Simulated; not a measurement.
# Nd2Hf2F: from a guess to a relaxed structure, part 3 of 4

The task: take a trial cell of Nd2Hf2F to zero force and stress.

DFT PBE, scalar-relativistic, plane waves, PAW; 4f electrons in the core of a trivalent norm-conserving potential. Earlier steps stand in the parts before.

**4. Relaxation on the finer mesh**

The end of the coarse run is made exact in the group found at a tolerance of 0.06 Å and reduced to its primitive cell.

Contents of input.yaml:

```yaml
crystal:
  lattice:
    - [4.1616085858, 0.0, 0.0]
    - [0.0, 4.1616085858, 0.0]
    - [0.0, 0.0, 8.1242606084]
  atoms:
    - { symbol: Nd, position: [0.5, 0.0, 0.5] }
    - { symbol: Nd, position: [0.0, 0.5, 0.5] }
    - { symbol: Hf, position: [0.5, 0.5, 0.8131004034] }
    - { symbol: Hf, position: [0.5, 0.5, 0.1868995966] }
    - { symbol: F, position: [0.0, 0.0, 0.0] }
basis:
  ecutwfc: 660
kpoints:
  mp_grid: { grid: [10, 10, 6] }
hamiltonian:
  xc: pbe
  pseudopotentials:
    kind: paw
    paw: { Nd: "pseudopotentials/pbe/nc/lanthanide_3plus/Nd.nc.paw" }
scf:
  occupations: { method: gaussian, width: 0.1 }
output:
  forces: true
  stress: true
  eigenvalues: true
  write_density: true
  write_potential: true
  elf: true
  volumetric_format: npy
relax:
  adjacent_minimum: "off"
  f_tol: 0.01
  max_steps: 80
  cell: { stress_tol: 0.05 }
```

Command:

```
> dft run input.yaml --threads 1 --pin off --max-ram 2560MiB --backend cpu --events-out ev --progress --plain --runs-dir out
```

The program printed:

```text
Warning: RAYON_NUM_THREADS=1 ignored (pool sized by the plan → 1); use --threads N
Nd: read from a norm-conserving record beside PAW files; such a site has no one-centre terms, and under a hybrid no exact exchange with its core (scaled_semilocal), whatever hamiltonian.pseudopotentials.frozen_core_exchange says
Engine: dft, x86_64-unknown-linux-gnu
Pseudopotentials: kind: paw
Pseudopotential: Nd, nc, valence charge 11, recommended cutoff 653.07327 eV (normal), <dir>
Pseudopotential: Hf, paw, valence charge 26, recommended cutoff 420 eV (normal), Hf.paw
Pseudopotential: F, paw, valence charge 7, recommended cutoff 420 eV (normal), F.paw
Functional definition: PBE
  parameter kappa = 0.804
  parameter beta = 0.06672455060314922
  exchange = pbe_x(kappa = kappa, mu = beta*pi^2/3)
  correlation = pbe_c(beta = beta)
Crystal: 5 atoms, lattice volume = 140.704 Å³
Basis set: ecut = 660 eV, 5387 PW (Γ), exchange–correlation on 72×72×144 points (8 copies of the dense FFT grid, shifted against one another)
Bands: 49, of which v1, the nominal top of the filled ones, is band 41 counted from 1 (40 counted from 0)
Symmetry: 16 space group operations
Space group: P4/mmm (ITA 123), of the structure as read, at distance tolerance 5.2e-5 Å
k-points: 84 of 600
Non-local potential: Nd, projectors of the file, l = 0: 2, l = 1: 2, l = 2: 2, l = 3: 1
Non-local potential: Hf, projectors of the file, l = 0: 3, l = 1: 2, l = 2: 2, l = 3: 3
Non-local potential: F, projectors of the file, l = 0: 2, l = 1: 2, l = 2: 1
PAW form: soft (Blöchl's): semilocal exchange-correlation on the pseudo side does not see the compensation charge
PAW one-centre angular grid: Hf, 590 points (default); XC on 64 Gauss nodes
PAW one-centre angular grid: F, 110 points (default); XC on 64 Gauss nodes
Initial density: superposition of atomic densities (chi_scale 0.1, normalization cell, long waves 60 % of neutral atoms (reshape's long-wave potential 1.60 eV rms, cloud 2.58 Å wide))
Initial wavefunctions: pseudopotential atomic-orbital guess
Functional: x = pbe(κ = 0.804, μ = 0.2195149727645171), c = pbe(β = 0.06672455060314922)
SCF iter   1: F=—  HF=-34423.457438 eV  |F-HF|=—  |Δ(HF+E_count)|=         —  Δρ=4.26e-1  dr2=8.29e2  ethr=3.10e-3  ⟨swp⟩=6.9  Hψ=14926  notcnv=0
preconditioner: auto → Kerker (q_TF=auto, 2.488 Å⁻¹)  [metal: Δε(μ)=0.005 eV  Ē_g=12.321 eV  σ=0.100 eV  W_gap=0.03  n_scr=38 (ndim 8)  ℏωp=23.5 eV  f_vac=0.000  D(μ)=3.65/eV (n_scr^D=28)]
SCF iter   2: F=—  HF=-34341.660042 eV  |F-HF|=—  |Δ(HF+E_count)|=    8.18e1  Δρ=2.26e-1  dr2=8.57e1  ethr=3.10e-3  ⟨swp⟩=10.7  Hψ=28197  notcnv=0  defer=222
SCF iter   3: F=—  HF=-34328.263247 eV  |F-HF|=—  |Δ(HF+E_count)|=    1.34e1  Δρ=4.44e-2  dr2=2.52e1  ethr=3.10e-3  ⟨swp⟩=7.3  Hψ=13930  notcnv=0  defer=198
SCF iter   4: F=—  HF=-34326.281077 eV  |F-HF|=—  |Δ(HF+E_count)|=    1.98e0  Δρ=7.39e-2  dr2=1.43e1  ethr=3.10e-3  ⟨swp⟩=6.3  Hψ=10524  notcnv=0  defer=205
SCF iter   5: F=—  HF=-34325.052940 eV  |F-HF|=—  |Δ(HF+E_count)|=    1.23e0  Δρ=3.62e-2  dr2=2.69e0  ethr=3.10e-3  ⟨swp⟩=6.6  Hψ=11623  notcnv=0  defer=166
SCF iter   6: F=—  HF=-34324.604329 eV  |F-HF|=—  |Δ(HF+E_count)|=   4.49e-1  Δρ=2.18e-2  dr2=7.87e-1  ethr=3.10e-3  ⟨swp⟩=4.5  Hψ=9019  notcnv=0  defer=155
SCF iter   7: F=—  HF=-34324.525120 eV  |F-HF|=—  |Δ(HF+E_count)|=   7.92e-2  Δρ=9.32e-3  dr2=1.24e-1  ethr=9.71e-4  ⟨swp⟩=4.3  Hψ=7351  notcnv=0  defer=155
SCF iter   8: F=—  HF=-34324.485964 eV  |F-HF|=—  |Δ(HF+E_count)|=   3.92e-2  Δρ=2.58e-3  dr2=5.46e-2  ethr=1.53e-4  ⟨swp⟩=2.4  Hψ=7604  notcnv=0  defer=150
SCF iter   9: F=—  HF=-34324.481206 eV  |F-HF|=—  |Δ(HF+E_count)|=   4.76e-3  Δρ=1.73e-3  dr2=7.72e-3  ethr=6.74e-5  ⟨swp⟩=2.3  Hψ=5226  notcnv=0  defer=148
SCF iter  10: F=—  HF=-34324.481300 eV  |F-HF|=—  |Δ(HF+E_count)|=   9.49e-5  Δρ=1.70e-3  dr2=5.84e-3  ethr=9.54e-6  ⟨swp⟩=1.3  Hψ=4076  notcnv=0  defer=148
SCF iter  11: F=—  HF=-34324.480321 eV  |F-HF|=—  |Δ(HF+E_count)|=   9.79e-4  Δρ=5.76e-4  dr2=6.70e-4  ethr=7.22e-6  ⟨swp⟩=2.0  Hψ=4518  notcnv=0  defer=148
SCF iter  12: F=—  HF=-34324.480220 eV  |F-HF|=—  |Δ(HF+E_count)|=   1.02e-4  Δρ=8.47e-5  dr2=1.50e-5  ethr=8.27e-7  ⟨swp⟩=2.4  Hψ=5641  notcnv=0  defer=148
SCF iter  13: F=—  HF=-34324.480389 eV  |F-HF|=—  |Δ(HF+E_count)|=   1.69e-4  Δρ=2.06e-5  dr2=1.19e-6  ethr=1.85e-8  ⟨swp⟩=2.9  Hψ=7247  notcnv=0  defer=147
SCF iter  14: F=—  HF=-34324.480389 eV  |F-HF|=—  |Δ(HF+E_count)|=   3.71e-7  Δρ=9.51e-6  dr2=2.29e-7  ethr=1.46e-9  ⟨swp⟩=2.3  Hψ=6176  notcnv=0  defer=147
SCF iter  15: F=-34324.480390 eV  HF=-34324.480390 eV  |F-HF|=3.81e-9  |Δ(HF+E_count)|=   1.58e-7  Δρ=2.40e-6  dr2=1.55e-8  ethr=1.23e-10  ⟨swp⟩=24.6  Hψ=39219  notcnv=0
SCF 1 converged in 15 iterations: F = -34324.480390 eV  dr2 = 1.55e-8
relax step   1: F+E_penalty+E_count = -34324.48038951 eV  Δ(F+E_penalty+E_count) = +0.000e0 eV  max|allowed force component| = 1.677e-2 eV/Å  Δτ_max = 0.0000 Å  P = -0.288 GPa  Ω = 140.704 Å³  (15 SCF iters, dr2 threshold 1.00e-7 eV, accepted)
Crystal: 5 atoms, lattice volume = 139.227 Å³
Basis set: ecut = 660 eV, 5371 PW (Γ), exchange–correlation on 72×72×144 points (8 copies of the dense FFT grid, shifted against one another)
Initial density: handed on by an earlier stage of this run
Initial wavefunctions: those handed on with the density
iter 1 solved again at ethr=1.83e-4 eV; its pass at ethr=3.10e-3 eV (dr2=1.48e-1 eV) is discarded
SCF iter   1: F=—  HF=-34324.493929 eV  |F-HF|=—  |Δ(HF+E_count)|=         —  Δρ=4.18e-3  dr2=1.50e-1  ethr=1.83e-4  ⟨swp⟩=1.7  Hψ=17162  notcnv=0
preconditioner: auto → Kerker (q_TF=auto, 2.493 Å⁻¹)  [metal: Δε(μ)=0.008 eV  Ē_g=12.253 eV  σ=0.100 eV  W_gap=0.04  n_scr=38 (ndim 8)  ℏωp=24.6 eV  f_vac=0.000  D(μ)=7.85/eV (n_scr^D=76)]
SCF iter   2: F=—  HF=-34324.484889 eV  |F-HF|=—  |Δ(HF+E_count)|=   9.04e-3  Δρ=1.43e-3  dr2=2.15e-2  ethr=1.83e-4  ⟨swp⟩=1.1  Hψ=4128  notcnv=0
SCF iter   3: F=—  HF=-34324.482939 eV  |F-HF|=—  |Δ(HF+E_count)|=   1.95e-3  Δρ=6.43e-4  dr2=3.12e-3  ethr=2.65e-5  ⟨swp⟩=1.3  Hψ=4148  notcnv=0
SCF iter   4: F=—  HF=-34324.482556 eV  |F-HF|=—  |Δ(HF+E_count)|=   3.83e-4  Δρ=4.16e-4  dr2=4.87e-4  ethr=3.85e-6  ⟨swp⟩=2.0  Hψ=6035  notcnv=0
SCF iter   5: F=—  HF=-34324.482148 eV  |F-HF|=—  |Δ(HF+E_count)|=   4.09e-4  Δρ=2.17e-4  dr2=8.75e-5  ethr=6.02e-7  ⟨swp⟩=2.0  Hψ=7281  notcnv=0
SCF iter   6: F=—  HF=-34324.482308 eV  |F-HF|=—  |Δ(HF+E_count)|=   1.61e-4  Δρ=5.75e-5  dr2=4.16e-6  ethr=1.08e-7  ⟨swp⟩=2.0  Hψ=7626  notcnv=0
SCF iter   7: F=-34324.482310 eV  HF=-34324.482310 eV  |F-HF|=1.25e-7  |Δ(HF+E_count)|=   1.21e-6  Δρ=1.46e-5  dr2=2.37e-7  ethr=4.53e-10  ⟨swp⟩=11.4  Hψ=39929  notcnv=0
SCF 2 converged in 7 iterations: F = -34324.482310 eV  dr2 = 2.37e-7
relax step   2: F+E_penalty+E_count = -34324.48230963 eV  Δ(F+E_penalty+E_count) = -1.920e-3 eV  max|allowed force component| = 4.230e-3 eV/Å  Δτ_max = 0.0050 Å  P = +0.035 GPa  Ω = 139.227 Å³  energy of the carried Pulay correction = +2.264e-5 eV  (7 SCF iters, dr2 threshold 3.67e-7 eV, accepted)
Crystal: 5 atoms, lattice volume = 139.300 Å³
iter 1 solved again at ethr=5.73e-7 eV; its pass at ethr=3.10e-3 eV (dr2=4.65e-4 eV) is discarded
SCF iter   1: F=—  HF=-34324.482240 eV  |F-HF|=—  |Δ(HF+E_count)|=         —  Δρ=2.62e-4  dr2=4.68e-4  ethr=5.73e-7  ⟨swp⟩=2.1  Hψ=17956  notcnv=0
preconditioner: auto → Kerker (q_TF=auto, 2.493 Å⁻¹)  [metal: Δε(μ)=0.017 eV  Ē_g=12.269 eV  σ=0.100 eV  W_gap=0.10  n_scr=38 (ndim 8)  ℏωp=24.6 eV  f_vac=0.000  D(μ)=8.06/eV (n_scr^D=76)]
SCF iter   2: F=—  HF=-34324.482210 eV  |F-HF|=—  |Δ(HF+E_count)|=   2.91e-5  Δρ=1.12e-4  dr2=8.21e-5  ethr=5.73e-7  ⟨swp⟩=1.1  Hψ=4127  notcnv=0
SCF iter   3: F=—  HF=-34324.482246 eV  |F-HF|=—  |Δ(HF+E_count)|=   3.57e-5  Δρ=4.04e-5  dr2=1.11e-5  ethr=1.01e-7  ⟨swp⟩=1.7  Hψ=4493  notcnv=0
SCF iter   4: F=—  HF=-34324.482361 eV  |F-HF|=—  |Δ(HF+E_count)|=   1.15e-4  Δρ=2.49e-5  dr2=2.27e-6  ethr=1.36e-8  ⟨swp⟩=2.0  Hψ=6412  notcnv=0
SCF iter   5: F=—  HF=-34324.482360 eV  |F-HF|=—  |Δ(HF+E_count)|=   1.19e-6  Δρ=1.35e-5  dr2=5.86e-7  ethr=2.81e-9  ⟨swp⟩=2.0  Hψ=6181  notcnv=0
SCF iter   6: F=—  HF=-34324.482360 eV  |F-HF|=—  |Δ(HF+E_count)|=   6.48e-8  Δρ=8.76e-6  dr2=7.56e-8  ethr=7.23e-10  ⟨swp⟩=2.0  Hψ=7591  notcnv=0
SCF iter   7: F=-34324.482360 eV  HF=-34324.482360 eV  |F-HF|=1.85e-9  |Δ(HF+E_count)|=   4.25e-8  Δρ=2.58e-6  dr2=7.57e-9  ethr=3.20e-11  ⟨swp⟩=9.5  Hψ=28402  notcnv=0
SCF 3 converged in 7 iterations: F = -34324.482360 eV  dr2 = 7.57e-9
relax step   3: F+E_penalty+E_count = -34324.48236016 eV  Δ(F+E_penalty+E_count) = -5.052e-5 eV  max|allowed force component| = 3.992e-3 eV/Å  Δτ_max = 0.0007 Å  P = -0.004 GPa  Ω = 139.300 Å³  energy of the carried Pulay correction = +2.151e-5 eV  (7 SCF iters, dr2 threshold 2.59e-8 eV, accepted)
Initial wavefunctions: pseudopotential atomic-orbital guess (no wavefunctions were taken with the density)
iter 1 solved again at ethr=1.99e-7 eV; its pass at ethr=3.10e-3 eV (dr2=1.61e-4 eV) is discarded
SCF iter   1: F=—  HF=-34324.482176 eV  |F-HF|=—  |Δ(HF+E_count)|=         —  Δρ=4.62e-6  dr2=9.35e-9  ethr=1.99e-7  ⟨swp⟩=4.0  Hψ=25868  notcnv=0
eigensolver tolerance schedule: the retry pair's looser diagonalisation over-reported the residual by 17259.95 of it (diagonalisation noise at an unbounded share of the residual, at the tolerance the schedule requests for it); recorded, not acted on — ethr = c·dr2/N_el stays at c = 1.0e-1
preconditioner: auto → Kerker (q_TF=auto, 2.493 Å⁻¹)  [metal: Δε(μ)=0.018 eV  Ē_g=12.268 eV  σ=0.100 eV  W_gap=0.10  n_scr=38 (ndim 8)  ℏωp=24.6 eV  f_vac=0.000  D(μ)=8.05/eV (n_scr^D=76)]
SCF iter   2: F=—  HF=-34324.482338 eV  |F-HF|=—  |Δ(HF+E_count)|=   1.62e-4  Δρ=2.33e-6  dr2=2.91e-9  ethr=1.15e-11  ⟨swp⟩=4.2  Hψ=12505  notcnv=0
SCF iter   3: F=—  HF=-34324.482338 eV  |F-HF|=—  |Δ(HF+E_count)|=   2.30e-8  Δρ=1.11e-6  dr2=1.40e-9  ethr=3.59e-12  ⟨swp⟩=2.9  Hψ=6574  notcnv=0
SCF iter   4: F=—  HF=-34324.482338 eV  |F-HF|=—  |Δ(HF+E_count)|=   4.19e-9  Δρ=3.65e-7  dr2=3.34e-10  ethr=1.73e-12  ⟨swp⟩=2.0  Hψ=7508  notcnv=0
SCF iter   5: F=—  HF=-34324.482338 eV  |F-HF|=—  |Δ(HF+E_count)|=  1.16e-10  Δρ=1.30e-7  dr2=7.57e-11  ethr=1.00e-12  ⟨swp⟩=2.0  Hψ=5291  notcnv=0
SCF iter   6: F=-34324.482338 eV  HF=-34324.482338 eV  |F-HF|=2.18e-11  |Δ(HF+E_count)|=  1.46e-11  Δρ=4.39e-8  dr2=1.38e-11  ethr=1.00e-12  ⟨swp⟩=6.8  Hψ=20002  notcnv=0
SCF 4 converged in 6 iterations: F = -34324.482338 eV  dr2 = 1.38e-11
relax step   4: F+E_penalty+E_count = -34324.48233827 eV  Δ(F+E_penalty+E_count) = +2.189e-5 eV  max|allowed force component| = 4.019e-3 eV/Å  Δτ_max = 0.0000 Å  P = -0.004 GPa  Ω = 139.300 Å³  stress off target by 5.75e-3 GPa  SCF on the basis re-selected at this cell (its energy is not comparable with the rows above)  (6 SCF iters)
basis re-selected at this cell: Δ(F+E_penalty+E_count) = +2.189e-5 eV, ΔP = +0.000 GPa vs the last step (what re-selecting the basis moved, of the pressure what is left beyond the Pulay correction that the steps carried, after the strain that the cell walked since its last selection, with what the two solves' SCF thresholds leave and, on support functions, any second-order correction that the steps lacked; it is no measure of the basis error at this ecutwfc). This SCF's stress stands 5.75e-3 GPa from its target on what of the cell is left free (relax.cell.stress_tol is 5.00e-2 GPa) and its largest allowed force component is 4.02e-3 eV/Å (relax.f_tol is 1.00e-2 eV/Å): within both
SCF converged after 6 iterations
Free energy (F): -34324.482338 eV
Harris-Foulkes:  -34324.482338 eV  (|F-HF|=2.18e-11)
Internal energy: -34324.442097 eV  (E = F + TS)
E sigma→0 (E₀):  -34324.462218 eV
Entropy (-TS):   -0.040241 eV (-8.048 meV/atom)
Fermi energy:    11.460993 eV
--- Per-component energies (eV) ---
  E_band       = -526.401092
  E_kinetic    = 1537.691229
  E_local      = -15004.903120  (includes V_loc(G=0)·N_el)
  E_nonlocal   = -2311.162289
  E_hartree    = 6730.215472
  E_xc         = -1187.257956
  E_vxc        = -992.094728  (∫ρ·V_xc dr)
  E_paw        = -14052.761862  (= ΣΔE_a)
  E_vpaw       = 2783.636565  (= ΣTr[D̂ρ^β])
  E_aug_tail   = 0.000293  (compensation charges beyond the density's cutoff)
  E_ewald      = -10036.263864
  E_smearing   = -0.040241  (= −TS)
  E_closure    = 0.000000  (closes the sum)
  Σ components = -34324.482338   (vs F -34324.482338, Δ=0.00e0)
--- Forces (eV/Å), atoms counted from 1 ---
  atom   1  Nd     0.00000000     0.00000000     0.00000000
  atom   2  Nd    -0.00000000    -0.00000000     0.00000000
  atom   3  Hf    -0.00000000     0.00000000    -0.00401869
  atom   4  Hf     0.00000000    -0.00000000     0.00401869
  atom   5  F      0.00000000    -0.00000000     0.00000000
  max |Σ_I F_I| component: 3.25e-30 eV/Å
--- Stress (GPa, compression-positive) ---
       -0.003005       0.000000      -0.000000
        0.000000      -0.003005       0.000000
       -0.000000       0.000000      -0.005752
  P = ⅓ Tr σ = -0.0039 GPa (-0.039 kbar)
--- Band table (eV; the first three rows and the last of 84) ---
  k-point 0: bands = ["-51.6517", "-51.6342", "-26.2741", "-25.3314", "-20.3176", "-20.3176", "-20.2860", "-20.2860", "-20.2221", "-19.9219", "-10.5878", "-8.4622", "-8.4622", "-7.3433", "-6.3797", "-5.7610", "-5.7610", "-1.7010", "-1.7010", "-1.7004", "-1.7004", "-1.6380", "-1.6324", "-1.6271", "-1.6182", "-1.5927", "-1.5927", "-1.5875", "-1.5741", "-1.5741", "-1.5533", "7.0729", "7.4460", "7.6906", "7.6906", "8.2264", "9.8092", "10.1657", "10.5150", "10.7445", "10.8335", "10.8335", "11.3816", "11.8575", "12.3229", "12.3229", "13.5165", "13.5469", "13.6342"]
  k-point 1: bands = ["-51.6517", "-51.6342", "-26.2740", "-25.3314", "-20.3175", "-20.3175", "-20.2861", "-20.2861", "-20.2241", "-19.9199", "-10.5878", "-8.4622", "-8.4622", "-7.3439", "-6.3797", "-5.7610", "-5.7610", "-1.7011", "-1.7011", "-1.7004", "-1.7004", "-1.6379", "-1.6324", "-1.6266", "-1.6187", "-1.5932", "-1.5932", "-1.5873", "-1.5736", "-1.5736", "-1.5535", "7.1021", "7.4942", "7.6902", "7.6902", "8.2774", "9.7028", "10.1668", "10.2695", "10.7473", "10.7473", "10.8032", "11.3292", "11.7604", "12.5498", "12.5498", "13.4659", "13.6305", "13.7406"]
  k-point 2: bands = ["-51.6517", "-51.6342", "-26.2740", "-25.3314", "-20.3174", "-20.3174", "-20.2863", "-20.2863", "-20.2280", "-19.9158", "-10.5879", "-8.4621", "-8.4621", "-7.3451", "-6.3797", "-5.7610", "-5.7610", "-1.7011", "-1.7011", "-1.7003", "-1.7003", "-1.6378", "-1.6325", "-1.6253", "-1.6200", "-1.5942", "-1.5942", "-1.5868", "-1.5725", "-1.5725", "-1.5540", "7.1186", "7.6894", "7.6894", "7.7171", "8.3500", "9.2611", "10.1412", "10.1690", "10.6113", "10.6113", "10.9711", "11.0991", "11.5192", "13.0927", "13.0927", "13.3808", "13.8309", "14.0823"]
  k-point 83: bands = ["-51.6510", "-51.6336", "-25.7951", "-25.7951", "-20.3372", "-20.3372", "-20.3018", "-20.3018", "-20.2235", "-19.9201", "-10.5715", "-9.0139", "-9.0126", "-6.8347", "-6.8347", "-5.4288", "-5.3833", "-1.7014", "-1.7014", "-1.7010", "-1.7010", "-1.6388", "-1.6328", "-1.6243", "-1.6177", "-1.5943", "-1.5943", "-1.5854", "-1.5751", "-1.5751", "-1.5518", "7.2698", "7.2698", "7.7852", "8.2233", "9.6133", "10.8219", "10.8219", "11.9409", "11.9409", "12.0153", "12.0153", "12.1535", "12.2479", "12.9211", "13.2763", "13.6429", "13.9697", "14.0859"]
--- Relaxed structure (3 steps of the walk, 3 accepted, 1 SCFs on fresh bases) ---
  F+E_penalty+E_count = -34324.48233827 eV   max|allowed force component| = 4.019e-3 eV/Å   (the final SCF, on the basis selected at the relaxed cell)
  cell:  # Å, volume = 139.3002 Å³
    - [4.13812493220198, 0.0, 2.773780680565226e-33]
    - [0.0, 4.13812493220198, 1.5409892669806812e-34]
    - [5.565368910106098e-33, 3.008307518976269e-34, 8.134756369263698]
  atoms:
    - { symbol: Nd, position: [0.5, -2.444083173391431e-35, 0.49999999999999994] }
    - { symbol: Nd, position: [-4.996631576371218e-35, 0.5, 0.49999999999999994] }
    - { symbol: Hf, position: [0.5, 0.5, 0.8137969855176408] }
    - { symbol: Hf, position: [0.5, 0.5, 0.1862030144823593] }
    - { symbol: F, position: [-2.0724089866685923e-34, 1.0268041734366366e-35, -2.135238589199375e-20] }
```

It took 6.6 min on 1 thread of Intel Xeon at 2.70GHz, shared host; peak memory 1 GiB.

Relaxation path:

| step | energy from step 1 (eV/cell) | largest force component (eV/Å) | pressure (GPa) | volume (Å³) |
| --- | --- | --- | --- | --- |
| 1 | 0.0000 | 0.0168 | -0.29 | 140.70 |
| 2 | -0.0019 | 0.0042 | 0.03 | 139.23 |
| 3 | -0.0020 | 0.0040 | 0.00 | 139.30 |
| 4 | -0.0019 | 0.0040 | 0.00 | 139.30 |

Step 1 is the start. Step 4 repeats the geometry before it on a plane-wave basis chosen anew for that cell, so its energy need not be comparable with the rows above.

|  | before | after | change |
| --- | --- | --- | --- |
| a (Å) | 4.162 | 4.138 | -0.6 % |
| b (Å) | 4.162 | 4.138 | -0.6 % |
| c (Å) | 8.124 | 8.135 | +0.1 % |
| volume (Å³/atom) | 28.14 | 27.86 | -1.0 % |
| shortest distance (Å) | 2.943 | 2.926 | -0.6 % |
| space group (0.01 Å) | P4/mmm | P4/mmm | same |

Forces and stress were held to the start's 16 operations: a distortion of lower symmetry was not tested.

Density in a lattice plane of the grid's cell (edges 4.14 and 8.13 Å, at 0.500 of the third edge), which holds Nd and Hf.

Ten even steps from ' ' (0.03 e/Å³) to '@' (30.34 e/Å³):
```
                        
            ..          
        ..==##==..      
        ..**@@**..      
          ::--::        
                        
                        
                        
                        
                        
                        
                        
                        
                        
          ::--::        
        ..**@@**..      
        ..==##==..      
            ..          
                        
                        
```
Columns run along the first of these edges and rows up along the second, over one cell in 12 and 20 even steps from the bottom left corner. Atoms in the plane (fractional): Nd at (1.00, 0.50), Hf at (0.50, 0.81), Hf at (0.50, 0.19).

ELF in the same plane.

Ten even steps from '0' (0.02) to '9' (0.84):
```
001223332210
110136763101
421289998212
752389998325
663258985236
233323432333
332333333323
996334543369
589523532598
049613431694
589523532598
996334543369
332333333323
233323432333
663258985236
752389998325
421289998212
110136763101
001223332210
001456665410
```
Columns run along the first of these edges and rows up along the second, over one cell in 12 and 20 even steps from the bottom left corner. Atoms in the plane (fractional): Nd at (1.00, 0.50), Hf at (0.50, 0.81), Hf at (0.50, 0.19).

Both are smooth fields of the valence electrons: close to the nuclei they are not physical.

Maxima of ELF outside the ion cores: 0.83 in the shell around F, 0.6 Å from F; 0.63 between the atoms, 2.1 Å from Hf; 0.53 on the Hf–Hf line, 1.5 Å from Hf.

(Part 3 of 4 ends here.)
